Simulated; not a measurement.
Set up this calculation, as the native input.

* Task: single point
* Functional: PBE
* Potentials or basis: all-electron LAPW, scalar-relativistic
* Cutoff: 265 eV (chosen from the basis error)
* Basis error allowed: 0.001 eV/atom
* k mesh: 9 × 9 × 7
* Occupations: fermi-dirac, width 0.05 eV
* Spin: no spin polarisation

The system is TiPd.

```xyz
2
Lattice="2.8147 0.0000 0.0000 0.0000 2.8147 0.0000 0.0000 0.0000 3.8658" Properties=species:S:1:pos:R:3 pbc="T T T"
Pd    1.4393    1.3769    1.9332
Ti   -0.0116   -0.0211    0.0764
```

The cell comes from a database or a generator and needn't be the stable form of this composition.

The cell isn't the ideal one: atoms moved at random, drawn with an rms of 0.05 Å.

These files were run (other wordings do the same):

input.yaml

```yaml
crystal:
  lattice:
    - [2.81470904, 0.0, 0.0]
    - [0.0, 2.81470904, 0.0]
    - [0.0, 0.0, 3.86576424]
  atoms:
    - { symbol: Pd, position: [0.511332, 0.489166, 0.500084] }
    - { symbol: Ti, position: [-0.004119, -0.00749, 0.019756] }
kpoints:
  mp_grid: { grid: [9, 9, 7] }
scf:
  occupations: { method: fermi_dirac, width: 0.05 }
hamiltonian:
  xc: pbe
  pseudopotentials: { kind: all_electron, lapw: { basis_error: 0.001 } }
output:
  forces: true
  stress: true
  eigenvalues: true
  populations: true
```

Potentials or basis: all-electron LAPW, scalar-relativistic.

Launch:

```sh
$ dft run input.yaml --threads 1 --pin off --max-ram 3072MiB --backend cpu --events-out ev --progress --plain --runs-dir out
```

Results of the run:

```json
{
  "Pressure": "3.6 GPa",
  "Largest force": "0.508 eV/Å",
  "Band gap on the k mesh": "none (metal or under the smearing width)"
}
```

Wall time 51 s on 1 thread of AMD EPYC 9R45 96-Core Processor (Zen 5), on a shared host, peak memory 0.75 GiB.
